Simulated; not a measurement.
# Ionising neptunium step by step, Np to Np²³⁺, part 2 of 2

Aim: the successive ionisation energies of neptunium, each ion in the ground configuration that NIST lists, set against the tabulated values. Each value is a difference of total energies (Δ-SCF).

The radial solver; Dirac Kohn-Sham, PBE, spin-unpolarised, spherical densities, point nucleus; open shells are shared between the two j in proportion to 2j + 1. In the logs a row gives level, spin channel, occupation and eigenvalue; Etot, Ekin, Encl (electron-nucleus), Eh (Hartree) and Exc are energies, all in hartree; err is the last residual, it the number of iterations. Earlier steps stand in the parts before.

### Step 15. Np¹³⁺, [Hg]

Input:

```text
Z 93
configuration [Hg] 6p0 7s0
relativity Dirac
functional pbe,pbe
spin unpolarised
j_filling average
nucleus point
c 137.035999084
```

What it wrote:

```text
1s1/2   1   2.0000       -4378.80130338
2s1/2   1   2.0000        -827.50187018
2p1/2   1   2.0000        -798.23286667
2p3/2   1   4.0000        -649.68449258
3s1/2   1   2.0000        -215.51010653
3p1/2   1   2.0000        -202.26031790
3p3/2   1   4.0000        -167.92760485
3d3/2   1   4.0000        -147.14104851
3d5/2   1   6.0000        -140.22288285
4s1/2   1   2.0000         -61.06065596
4p1/2   1   2.0000         -55.08147558
4p3/2   1   4.0000         -46.06513932
4d3/2   1   4.0000         -36.60214648
4d5/2   1   6.0000         -34.94874176
4f5/2   1   6.0000         -22.51572657
4f7/2   1   8.0000         -22.07944846
5s1/2   1   2.0000         -19.50665178
5p1/2   1   2.0000         -17.14844406
5p3/2   1   4.0000         -14.92163018
5d3/2   1   4.0000         -11.41886134
5d5/2   1   6.0000         -11.06777308
6s1/2   1   2.0000          -8.42597597
6p1/2   1   0.0000          -7.55360100
6p3/2   1   0.0000          -6.91977414
7s1/2   1   0.0000          -4.77654605
Etot -28836.896282845755
Ekin 35621.36213205006
Encl -74071.69114168867
Eh 10094.084361315225
Exc -480.65163452236936
err 1.266431601034989e-09
it 15
```

Ionisation energy of Np¹²⁺: 186.18 eV. The top filled level is 6s1/2, -229.28 eV.

### Step 16. Np¹⁴⁺, [Xe] 4f14 5d10 6s1

Changes since step 15:

```diff
@@ -1,3 +1,3 @@
 Z 93
-configuration [Hg] 6p0 7s0
+configuration [Xe] 4f14 5d10 6s1
 relativity Dirac
```

What it wrote:

```text
1s1/2   1   2.0000       -4379.67270705
2s1/2   1   2.0000        -828.35247183
2p1/2   1   2.0000        -799.08618150
2p3/2   1   4.0000        -650.53460524
3s1/2   1   2.0000        -216.34959584
3p1/2   1   2.0000        -203.10071618
3p3/2   1   4.0000        -168.76625847
3d3/2   1   4.0000        -147.98091647
3d5/2   1   6.0000        -141.06224738
4s1/2   1   2.0000         -61.88802319
4p1/2   1   2.0000         -55.90894676
4p3/2   1   4.0000         -46.88967107
4d3/2   1   4.0000         -37.42665916
4d5/2   1   6.0000         -35.77232912
4f5/2   1   6.0000         -23.33976777
4f7/2   1   8.0000         -22.90305290
5s1/2   1   2.0000         -20.30024653
5p1/2   1   2.0000         -17.93871312
5p3/2   1   4.0000         -15.70119269
5d3/2   1   4.0000         -12.18488461
5d5/2   1   6.0000         -11.82943847
6s1/2   1   1.0000          -9.08317449
Etot -28828.142541354864
Ekin 35610.323560911405
Encl -73987.4947535386
Eh 10028.881612739198
Exc -479.8529614668644
err 1.0619814186724783e-09
it 15
```

Ionisation energy of Np¹³⁺: 238.20 eV. Highest occupied level: 6s1/2 at -247.17 eV.

### Step 17. Np¹⁵⁺, [Xe] 4f14 5d10

Changes since step 16:

```diff
@@ -1,3 +1,3 @@
 Z 93
-configuration [Xe] 4f14 5d10 6s1
+configuration [Xe] 4f14 5d10
 relativity Dirac
```

What it wrote:

```text
1s1/2   1   2.0000       -4380.56487899
2s1/2   1   2.0000        -829.22237503
2p1/2   1   2.0000        -799.95899688
2p3/2   1   4.0000        -651.40398542
3s1/2   1   2.0000        -217.20748156
3p1/2   1   2.0000        -203.95958466
3p3/2   1   4.0000        -169.62324005
3d3/2   1   4.0000        -148.83922560
3d5/2   1   6.0000        -141.92001082
4s1/2   1   2.0000         -62.73279394
4p1/2   1   2.0000         -56.75383119
4p3/2   1   4.0000         -47.73138368
4d3/2   1   4.0000         -38.26835896
4d5/2   1   6.0000         -36.61303147
4f5/2   1   6.0000         -24.18096554
4f7/2   1   8.0000         -23.74377958
5s1/2   1   2.0000         -21.10836923
5p1/2   1   2.0000         -18.74320542
5p3/2   1   4.0000         -16.49402598
5d3/2   1   4.0000         -12.96356179
5d5/2   1   6.0000         -12.60354021
Etot -28818.726687949627
Ekin 35598.45416633303
Encl -73901.14468264158
Eh 9963.027243942797
Exc -479.0634155838779
err 1.0073647260836804e-09
it 15
```

E(Np¹⁵⁺) − E(Np¹⁴⁺) = 256.22 eV. The top filled level is 5d5/2, -342.96 eV.

### Step 18. Np¹⁶⁺, [Xe] 4f14 5d9

Changes since step 17:

```diff
@@ -1,3 +1,3 @@
 Z 93
-configuration [Xe] 4f14 5d10
+configuration [Xe] 4f14 5d9
 relativity Dirac
```

What it wrote:

```text
1s1/2   1   2.0000       -4381.80112857
2s1/2   1   2.0000        -830.46020339
2p1/2   1   2.0000        -801.19881926
2p3/2   1   4.0000        -652.64203815
3s1/2   1   2.0000        -218.41354859
3p1/2   1   2.0000        -205.16813114
3p3/2   1   4.0000        -170.82690846
3d3/2   1   4.0000        -150.05000677
3d5/2   1   6.0000        -143.12904126
4s1/2   1   2.0000         -63.90286419
4p1/2   1   2.0000         -57.92432099
4p3/2   1   4.0000         -48.89442720
4d3/2   1   4.0000         -39.43230865
4d5/2   1   6.0000         -37.77462368
4f5/2   1   6.0000         -25.34333496
4f7/2   1   8.0000         -24.90496701
5s1/2   1   2.0000         -22.18204852
5p1/2   1   2.0000         -19.80653680
5p3/2   1   4.0000         -17.52430543
5d3/2   1   3.6000         -13.96191516
5d5/2   1   5.4000         -13.59120358
Etot -28805.484580119824
Ekin 35585.54165903399
Encl -73786.80833611242
Eh 9873.404001032395
Exc -477.6219040737908
err 8.908764553945221e-10
it 15
```

Ionisation energy of Np¹⁵⁺: 360.34 eV. The top filled level is 5d5/2, -369.84 eV.

### Step 19. Np¹⁷⁺, [Xe] 4f14 5d8

Changes since step 18:

```diff
@@ -1,3 +1,3 @@
 Z 93
-configuration [Xe] 4f14 5d9
+configuration [Xe] 4f14 5d8
 relativity Dirac
```

What it wrote:

```text
1s1/2   1   2.0000       -4383.06865694
2s1/2   1   2.0000        -831.72907995
2p1/2   1   2.0000        -802.46991864
2p3/2   1   4.0000        -653.91115911
3s1/2   1   2.0000        -219.64786750
3p1/2   1   2.0000        -206.40515115
3p3/2   1   4.0000        -172.05861641
3d3/2   1   4.0000        -151.28943100
3d5/2   1   6.0000        -144.36656187
4s1/2   1   2.0000         -65.09801373
4p1/2   1   2.0000         -59.11992855
4p3/2   1   4.0000         -50.08194275
4d3/2   1   4.0000         -40.62081384
4d5/2   1   6.0000         -38.96056851
4f5/2   1   6.0000         -26.53019023
4f7/2   1   8.0000         -26.09054465
5s1/2   1   2.0000         -23.27358270
5p1/2   1   2.0000         -20.88745287
5p3/2   1   4.0000         -18.57095464
5d3/2   1   3.2000         -14.97699587
5d5/2   1   4.8000         -14.59547184
Etot -28791.242160627837
Ekin 35571.636145742246
Encl -73669.60069082426
Eh 9782.87917983593
Exc -476.156795381756
err 8.275063549151347e-10
it 15
```

Removing an electron from Np¹⁶⁺ costs 387.56 eV. 5d5/2 is the highest filled level (-397.16 eV).

### Step 20. Np¹⁸⁺, [Xe] 4f14 5d7

Changes since step 19:

```diff
@@ -1,3 +1,3 @@
 Z 93
-configuration [Xe] 4f14 5d8
+configuration [Xe] 4f14 5d7
 relativity Dirac
```

What it wrote:

```text
1s1/2   1   2.0000       -4384.36707525
2s1/2   1   2.0000        -833.02859623
2p1/2   1   2.0000        -803.77189378
2p3/2   1   4.0000        -655.21094039
3s1/2   1   2.0000        -220.90997165
3p1/2   1   2.0000        -207.67018286
3p3/2   1   4.0000        -173.31789249
3d3/2   1   4.0000        -152.55703892
3d5/2   1   6.0000        -145.63211004
4s1/2   1   2.0000         -66.31770643
4p1/2   1   2.0000         -60.34011893
4p3/2   1   4.0000         -51.29338257
4d3/2   1   4.0000         -41.83333074
4d5/2   1   6.0000         -40.17031844
4f5/2   1   6.0000         -27.74099807
4f7/2   1   8.0000         -27.29997824
5s1/2   1   2.0000         -24.38234976
5p1/2   1   2.0000         -21.98535935
5p3/2   1   4.0000         -19.63340951
5d3/2   1   2.8000         -16.00827544
5d5/2   1   4.2000         -15.61581605
Etot -28775.98304244839
Ekin 35556.72040776459
Encl -73549.55795788864
Eh 9691.525094018716
Exc -474.67058634305965
err 7.570151460997956e-10
it 15
```

E(Np¹⁸⁺) − E(Np¹⁷⁺) = 415.22 eV. The top filled level is 5d5/2, -424.93 eV.

### Step 21. Np¹⁹⁺, [Xe] 4f14 5d6

Changes since step 20:

```diff
@@ -1,3 +1,3 @@
 Z 93
-configuration [Xe] 4f14 5d7
+configuration [Xe] 4f14 5d6 6s0 6p0
 relativity Dirac
```

What it wrote:

```text
1s1/2   1   2.0000       -4385.69603536
2s1/2   1   2.0000        -834.35838611
2p1/2   1   2.0000        -805.10438551
2p3/2   1   4.0000        -656.54101649
3s1/2   1   2.0000        -222.19943918
3p1/2   1   2.0000        -208.96280907
3p3/2   1   4.0000        -174.60431026
3d3/2   1   4.0000        -153.85241570
3d5/2   1   6.0000        -146.92526789
4s1/2   1   2.0000         -67.56145399
4p1/2   1   2.0000         -61.58440501
4p3/2   1   4.0000         -52.52824699
4d3/2   1   4.0000         -43.06936383
4d5/2   1   6.0000         -41.40337431
4f5/2   1   6.0000         -28.97527409
4f7/2   1   8.0000         -28.53278248
5s1/2   1   2.0000         -25.50776575
5p1/2   1   2.0000         -23.09969771
5p3/2   1   4.0000         -20.71113476
5d3/2   1   2.4000         -17.05525035
5d5/2   1   3.6000         -16.65173167
6s1/2   1   0.0000         -12.99301436
6p1/2   1   0.0000         -11.98100119
6p3/2   1   0.0000         -11.12427816
Etot -28759.69135418551
Ekin 35540.777809726664
Encl -73426.7126329103
Eh 9599.4092884675
Exc -473.16581946936685
err 6.944933573594626e-10
it 15
```

Ionisation energy of Np¹⁸⁺: 443.32 eV. Highest occupied level: 5d5/2 at -453.12 eV.

### Step 22. Np²⁰⁺, [Xe] 4f14 5d5

Input:

```text
Z 93
configuration [Xe] 4f14 5d5 6s0 6p0
relativity Dirac
functional pbe,pbe
spin unpolarised
j_filling average
nucleus point
c 137.035999084
```

What it wrote:

```text
1s1/2   1   2.0000       -4387.05522374
2s1/2   1   2.0000        -835.71811959
2p1/2   1   2.0000        -806.46707048
2p3/2   1   4.0000        -657.90105802
3s1/2   1   2.0000        -223.51588646
3p1/2   1   2.0000        -210.28265059
3p3/2   1   4.0000        -175.91748169
3d3/2   1   4.0000        -155.17518457
3d5/2   1   6.0000        -148.24565566
4s1/2   1   2.0000         -68.82880923
4p1/2   1   2.0000         -62.85234077
4p3/2   1   4.0000         -53.78607766
4d3/2   1   4.0000         -44.32845899
4d5/2   1   6.0000         -42.65927839
4f5/2   1   6.0000         -30.23257574
4f7/2   1   8.0000         -29.78851394
5s1/2   1   2.0000         -26.64927355
5p1/2   1   2.0000         -24.22993425
5p3/2   1   4.0000         -21.80361333
5d3/2   1   2.0000         -18.11743245
5d5/2   1   3.0000         -17.70272909
6s1/2   1   0.0000         -13.83831109
6p1/2   1   0.0000         -12.80280777
6p3/2   1   0.0000         -11.90516068
Etot -28742.351720247792
Ekin 35523.79227402003
Encl -73301.09407582166
Eh 9506.595198602958
Exc -471.6451170491207
err 6.332810706010314e-10
it 15
```

E(Np²⁰⁺) − E(Np¹⁹⁺) = 471.84 eV. Highest occupied level: 5d5/2 at -481.72 eV.

### Step 23. Np²¹⁺, [Xe] 4f14 5d4

Input:

```text
Z 93
configuration [Xe] 4f14 5d4 6s0 6p0
relativity Dirac
functional pbe,pbe
spin unpolarised
j_filling average
nucleus point
c 137.035999084
```

What it wrote:

```text
1s1/2   1   2.0000       -4388.44435620
2s1/2   1   2.0000        -837.10749740
2p1/2   1   2.0000        -807.85965585
2p3/2   1   4.0000        -659.29076638
3s1/2   1   2.0000        -224.85896244
3p1/2   1   2.0000        -211.62936066
3p3/2   1   4.0000        -177.25705152
3d3/2   1   4.0000        -156.52500113
3d5/2   1   6.0000        -149.59292610
4s1/2   1   2.0000         -70.11936052
4p1/2   1   2.0000         -64.14351566
4p3/2   1   4.0000         -55.06645163
4d3/2   1   4.0000         -45.61019756
4d5/2   1   6.0000         -43.93760832
4f5/2   1   6.0000         -31.51249621
4f7/2   1   8.0000         -31.06676491
5s1/2   1   2.0000         -27.80633196
5p1/2   1   2.0000         -25.37554938
5p3/2   1   4.0000         -22.91033619
5d3/2   1   1.6000         -19.19434003
5d5/2   1   2.4000         -18.76832480
6s1/2   1   0.0000         -14.69661255
6p1/2   1   0.0000         -13.63836346
6p3/2   1   0.0000         -12.69983502
Etot -28723.94925024
Ekin 35505.748260953995
Encl -73172.7289981427
Eh 9413.142704150505
Exc -470.11121720179597
err 1.272992568016007e-08
it 14
```

E(Np²¹⁺) − E(Np²⁰⁺) = 500.76 eV. The top filled level is 5d5/2, -510.71 eV.

### Step 24. Np²²⁺, [Xe] 4f14 5d3

Changes since step 23:

```diff
@@ -1,3 +1,3 @@
 Z 93
-configuration [Xe] 4f14 5d4 6s0 6p0
+configuration [Xe] 4f14 5d3
 relativity Dirac
```

What it wrote:

```text
1s1/2   1   2.0000       -4389.86317342
2s1/2   1   2.0000        -838.52624632
2p1/2   1   2.0000        -809.28187468
2p3/2   1   4.0000        -660.70986901
3s1/2   1   2.0000        -226.22834368
3p1/2   1   2.0000        -213.00261995
3p3/2   1   4.0000        -178.62269233
3d3/2   1   4.0000        -157.90154847
3d5/2   1   6.0000        -150.96675954
4s1/2   1   2.0000         -71.43272682
4p1/2   1   2.0000         -65.45754967
4p3/2   1   4.0000         -56.36897612
4d3/2   1   4.0000         -46.91419100
4d5/2   1   6.0000         -45.23797166
4f5/2   1   6.0000         -32.81465890
4f7/2   1   8.0000         -32.36715780
5s1/2   1   2.0000         -28.97840471
5p1/2   1   2.0000         -26.53602711
5p3/2   1   4.0000         -24.03079294
5d3/2   1   1.2000         -20.28548960
5d5/2   1   1.8000         -19.84803339
Etot -28704.469536860783
Ekin 35486.63075019611
Encl -73041.64187663057
Eh 9319.108602049095
Exc -468.56701247541616
err 4.92448669829283e-10
it 15
```

Removing an electron from Np²¹⁺ costs 530.07 eV. 5d5/2 is the highest filled level (-540.09 eV).

### Step 25. Np²³⁺, [Xe] 4f14 5d2

Changes since step 24:

```diff
@@ -1,3 +1,3 @@
 Z 93
-configuration [Xe] 4f14 5d3
+configuration [Xe] 4f14 5d2
 relativity Dirac
```

What it wrote:

```text
1s1/2   1   2.0000       -4391.31143702
2s1/2   1   2.0000        -839.97411462
2p1/2   1   2.0000        -810.73348144
2p3/2   1   4.0000        -662.15811492
3s1/2   1   2.0000        -227.62372970
3p1/2   1   2.0000        -214.40213197
3p3/2   1   4.0000        -180.01409987
3d3/2   1   4.0000        -159.30453243
3d5/2   1   6.0000        -152.36685918
4s1/2   1   2.0000         -72.76855339
4p1/2   1   2.0000         -66.79408891
4p3/2   1   4.0000         -57.69328372
4d3/2   1   4.0000         -48.24007597
4d5/2   1   6.0000         -46.56000083
4f5/2   1   6.0000         -34.13871221
4f7/2   1   8.0000         -33.68933996
5s1/2   1   2.0000         -30.16494934
5p1/2   1   2.0000         -27.71084484
5p3/2   1   4.0000         -25.16446375
5d3/2   1   0.8000         -21.39038923
5d5/2   1   1.2000         -20.94136127
Etot -28683.898661158968
Ekin 35466.425212828486
Encl -72907.85530484951
Eh 9224.547021741291
Exc -467.015590879237
err 4.169203790812672e-10
it 15
```

Ionisation energy of Np²²⁺: 559.76 eV. 5d5/2 is the highest filled level (-569.84 eV).

### Step 26. Results

This closing draws on all 2 parts.

```tsv
species	configuration	Δ-SCF (eV)	−ε(HOMO) (eV)	NIST (eV)	error (%)
Np	[Rn] 5f4 6d1 7s2	6.827	2.075	6.266 (exp.)	+9.0
Np⁺	[Rn] 5f4 6d1 7s1	10.219	7.653	11.5 (semi-emp.)	-11.1
Np²⁺	[Rn] 5f5	20.355	13.802	19.7 (semi-emp.)	+3.3
Np³⁺	[Rn] 5f4	33.904	26.420	33.8 (semi-emp.)	+0.3
Np⁴⁺	[Rn] 5f3	48.942	40.729	48 (theory)	+2.0
Np⁵⁺	[Rn] 5f2	65.203	56.368	65 (theory)	+0.3
Np⁶⁺	[Rn] 5f1	95.566	73.140	92 (theory)	+3.9
Np⁷⁺	[Hg] 5f1 6p5	109.55	88.317	107 (theory)	+2.4
Np⁸⁺	[Hg] 5f1 6p4	123.86	103.98	121 (theory)	+2.4
Np⁹⁺	[Hg] 5f1 6p3	138.48	120.09	136 (theory)	+1.8
Np¹⁰⁺	[Hg] 5f1 6p2	147.32	136.62	151 (theory)	-2.4
Np¹¹⁺	[Hg] 6p2	170.62	157.63	179 (theory)	-4.7
Np¹²⁺	[Hg] 6p1	186.18	172.83	196 (theory)	-5.0
Np¹³⁺	[Hg]	238.20	229.28	233 (theory)	+2.2
Np¹⁴⁺	[Xe] 4f14 5d10 6s1	256.22	247.17	252 (theory)	+1.7
Np¹⁵⁺	[Xe] 4f14 5d10	360.34	342.96	355 (theory)	+1.5
Np¹⁶⁺	[Xe] 4f14 5d9	387.56	369.84	382 (theory)	+1.5
Np¹⁷⁺	[Xe] 4f14 5d8	415.22	397.16	408 (theory)	+1.8
Np¹⁸⁺	[Xe] 4f14 5d7	443.32	424.93	438 (theory)	+1.2
Np¹⁹⁺	[Xe] 4f14 5d6	471.84	453.12	466 (theory)	+1.3
Np²⁰⁺	[Xe] 4f14 5d5	500.76	481.72	495 (theory)	+1.2
Np²¹⁺	[Xe] 4f14 5d4	530.07	510.71	535 (theory)	-0.9
Np²²⁺	[Xe] 4f14 5d3	559.76	540.09	565 (theory)	-0.9
```

What this shows: Reference values: NIST Atomic Spectra Database (exp. measured, semi-emp. semi-empirical, theory a theoretical value adopted there). Per unit of the charge left behind, the cost jumps most at Np²⁺ ([Rn] 5f5): from 10.219 to 20.355 eV. There the highest level belongs to another shell. The Δ-SCF values miss the measured or semi-empirical entries by +0.4 % in the signed mean; the largest miss is -11.1 % (Np⁺). Minus the highest eigenvalue gives 30 to 96 % of the Δ-SCF value along the ladder. Spin polarisation and multiplet splitting are left out, so open shells lie too high by an amount that depends on their filling. Sharing an open shell by 2j + 1 raises it above the true ground level by a part of the spin-orbit splitting, which enters the differences from NIST.

Time and hardware: 24 timed runs behind this took 0.19 to 4 s of wall time each (median 0.22 s), on one thread (processor not recorded).
